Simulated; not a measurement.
# TiO2: C on a O site, part 3 of 4

Aim: put C on a O site into a supercell of TiO2, relax it, and see where its spin, its levels and any extra charge sit.

DFT PBE, scalar-relativistic, plane waves, PAW. Earlier steps stand in the parts before.

### 5 Energy-resolved densities of the defect cell

input.yaml

```yaml
crystal:
  lattice:
    - [0.0, -7.533873, 0.0]
    - [-4.225251, -1.883468, -6.328967]
    - [8.081903, -1.883468, -6.328967]
  atoms:
    - { symbol: Ti, position: [0.1795871809, 0.8357367251, 0.4439344435] }
    - { symbol: Ti, position: [0.6797153277, 0.8347543092, 0.4459918664] }
    - { symbol: Ti, position: [0.4276366871, 0.335895392, 0.9468002874] }
    - { symbol: Ti, position: [0.9293052119, 0.3369595009, 0.947783215], spin: 0.01 }
    - { symbol: Ti, position: [0.1781980739, 0.5440342141, 0.7399330693], spin: 0.04 }
    - { symbol: Ti, position: [0.4278081885, 0.0425004995, 0.2444734989] }
    - { symbol: Ti, position: [0.676100796, 0.5467204364, 0.7465185466] }
    - { symbol: Ti, position: [0.9255011629, 0.044452007, 0.2466278157], spin: 0.01 }
    - { symbol: Ti, position: [0.0686293256, 0.65539919, 0.0689999419], spin: 0.03 }
    - { symbol: Ti, position: [0.5709159801, 0.662052419, 0.0534094056] }
    - { symbol: Ti, position: [0.3235816805, 0.1633251165, 0.5500686993], spin: 0.01 }
    - { symbol: Ti, position: [0.8175485263, 0.1672036873, 0.5529671732] }
    - { symbol: Ti, position: [0.0720210287, 0.9694261874, 0.7444388409], spin: 0.05 }
    - { symbol: Ti, position: [0.325997733, 0.4523766149, 0.2555803481] }
    - { symbol: Ti, position: [0.5727304659, 0.9563968949, 0.753753422] }
    - { symbol: Ti, position: [0.8205645975, 0.4528381349, 0.2565828739] }
    - { symbol: C, position: [0.090433272, 0.7661035808, 0.8818960628], spin: 0.82 }
    - { symbol: O, position: [0.3498275937, 0.2536747015, 0.3718396145] }
    - { symbol: O, position: [0.5907922419, 0.7593173276, 0.8740710606] }
    - { symbol: O, position: [0.8368252049, 0.2554407242, 0.3740883383] }
    - { symbol: O, position: [0.1768521623, 0.0096126919, 0.2845075224] }
    - { symbol: O, position: [0.6762124262, 0.0053615036, 0.2852572481] }
    - { symbol: O, position: [0.42340024, 0.5123873054, 0.7851852679], spin: 0.03 }
    - { symbol: O, position: [0.92663163, 0.5138057994, 0.7856948089], spin: 0.03 }
    - { symbol: O, position: [0.0001621587, 0.8627402222, 0.1376574112], spin: 0.03 }
    - { symbol: O, position: [0.5013874869, 0.8615331347, 0.1316653535] }
    - { symbol: O, position: [0.2512776978, 0.3655619692, 0.6267752819], spin: 0.02 }
    - { symbol: O, position: [0.7503863113, 0.3666151148, 0.6323377035] }
    - { symbol: O, position: [0.1571999496, 0.743704463, 0.6235859515], spin: 0.03 }
    - { symbol: O, position: [0.4115365647, 0.2393854624, 0.1252642713] }
    - { symbol: O, position: [0.6564206008, 0.744063519, 0.627164109] }
    - { symbol: O, position: [0.9046360322, 0.240875601, 0.1265695071], spin: 0.01 }
    - { symbol: O, position: [0.0870579504, 0.094157567, 0.5558109792], spin: 0.02 }
    - { symbol: O, position: [0.3369608324, 0.5871825662, 0.0668543622], spin: 0.02 }
    - { symbol: O, position: [0.5871405445, 0.0916631059, 0.5608215914] }
    - { symbol: O, position: [0.8356946028, 0.5880434895, 0.066861208], spin: 0.02 }
    - { symbol: O, position: [0.2495312953, 0.6343310785, 0.367310608] }
    - { symbol: O, position: [0.748995987, 0.6334285196, 0.3695683438] }
    - { symbol: O, position: [0.4989891892, 0.1374839924, 0.8666447101] }
    - { symbol: O, position: [0.9971316102, 0.1405686122, 0.8663724416], spin: 0.02 }
    - { symbol: O, position: [0.1639667684, 0.4053899411, 0.9381748605], spin: 0.03 }
    - { symbol: O, position: [0.4136790652, 0.9079816221, 0.4367566999] }
    - { symbol: O, position: [0.6621965441, 0.4126106598, 0.9360734701] }
    - { symbol: O, position: [0.9135785745, 0.9072936255, 0.4361796517] }
    - { symbol: O, position: [0.0751331259, 0.4756157119, 0.2233876666], spin: 0.01 }
    - { symbol: O, position: [0.573686259, 0.4897090185, 0.2162845845] }
    - { symbol: O, position: [0.3250728715, 0.9957847317, 0.7121028596], spin: 0.02 }
    - { symbol: O, position: [0.8209259129, 0.9953523315, 0.7124813413], spin: 0.02 }
magnetization:
  spin_polarized: true
basis:
  ecutwfc: 420
  fft_grid_basis: typed
kpoints:
  mp_grid: { grid: [2, 2, 1] }
hamiltonian:
  xc: pbe
  pseudopotentials: { kind: paw }
scf:
  occupations: { method: gaussian, width: 0.05 }
  n_extra_bands: 18
output:
  forces: true
  stress: false
  eigenvalues: true
  bader: false
  write_density: false
  volumetric_format: npy
  populations: true
  band_densities:
    - { e_range: [-1.15, -0.54] }
    - { e_range: [0.54, 1.15] }
    - { e_range: [0.52, 0.76] }
  dos:
    e_range: [-30, 8]
    de: 0.02
    method: { smearing: { sigma: 0.03, scheme: gaussian } }
    projected: { site_lists: { C: [C], O: [O], Ti: [Ti] } }
checkpoint:
  read: start.run
  write: ck
  compress: false
  write_wavefunctions: false
  write_every: 100000
```

Command:

```
dft run input.yaml --threads 4 --pin off --max-ram 10240MiB --backend cpu --events-out ev --progress --plain --runs-dir out
```

The log of the run (excerpt; [...] marks lines left out):

```text
Warning: the band count 209 (scf.n_extra_bands) hosts the net moment |M| = 1.2800 μB (N_el = 382) but caps the reachable moment at 2·n_bands − N_el = 36.0000 μB, below the 240 bands that the automatic rule leaves for it — a moment growing past the seed, or the majority channel's smearing [...]
Warning: checkpoint.read: spin seed differs: saved 932e88a85752…, current 9fd106f37453…; the loaded state replaces the seed-built initial guess (but the starting_ns of a DFT+U solve that opens without the state's occupation matrices), so the run may converge into the producing seed's [...]
Warning: RAYON_NUM_THREADS=4 ignored (pool sized by the plan → 4); use --threads N
[...]
    36      O      6.5439     0.0018
    37      O      6.5427     0.0006
    38      O      6.5399     0.0026
    39      O      6.5337     0.0277
    40      O      6.6949     0.0284
    41      O      6.7081     0.0012
    42      O      6.7151     0.0012
    43      O      6.7050     0.0004
    44      O      6.6588     0.0082
    45      O      6.6486     0.0024
    46      O      6.6475     0.0178
    47      O      6.6472     0.0160
  spilling = 0.003286 (of n_electrons = 382.000000)
--- Band densities, each state counted as filled ---
  window                                       electrons  max residual (eV)  cut levels
  e_range: [-1.15, -0.54]            3.000000 + 1.000000             2.5e-6           0
  e_range: [0.54, 1.15]              0.000000 + 2.000000             2.9e-6           0
  e_range: [0.52, 0.76]              0.000000 + 2.000000             2.9e-6           0
```

Wall time 96 s (4 threads of Arm Neoverse V2, shared host); peak memory 3.3 GiB.

A state near the Fermi level.

The state is localised: about 85 % lies on the atoms within 3.2 Å of the site, which are 30 % of all atoms; mostly on the C atom at the site (45 %), one Ti atom 2.0 Å from the site (10 %) and one Ti atom 2.1 Å from the site (under 10 %).
Its character is Ti 3d (40 %), C 2p (40 %) and O 2p (15 %).
The window holds 2 spin-orbitals, empty, all of one spin.
The perfect supercell's gap is 2.8 eV at this level.

[end of part 3 of 4]
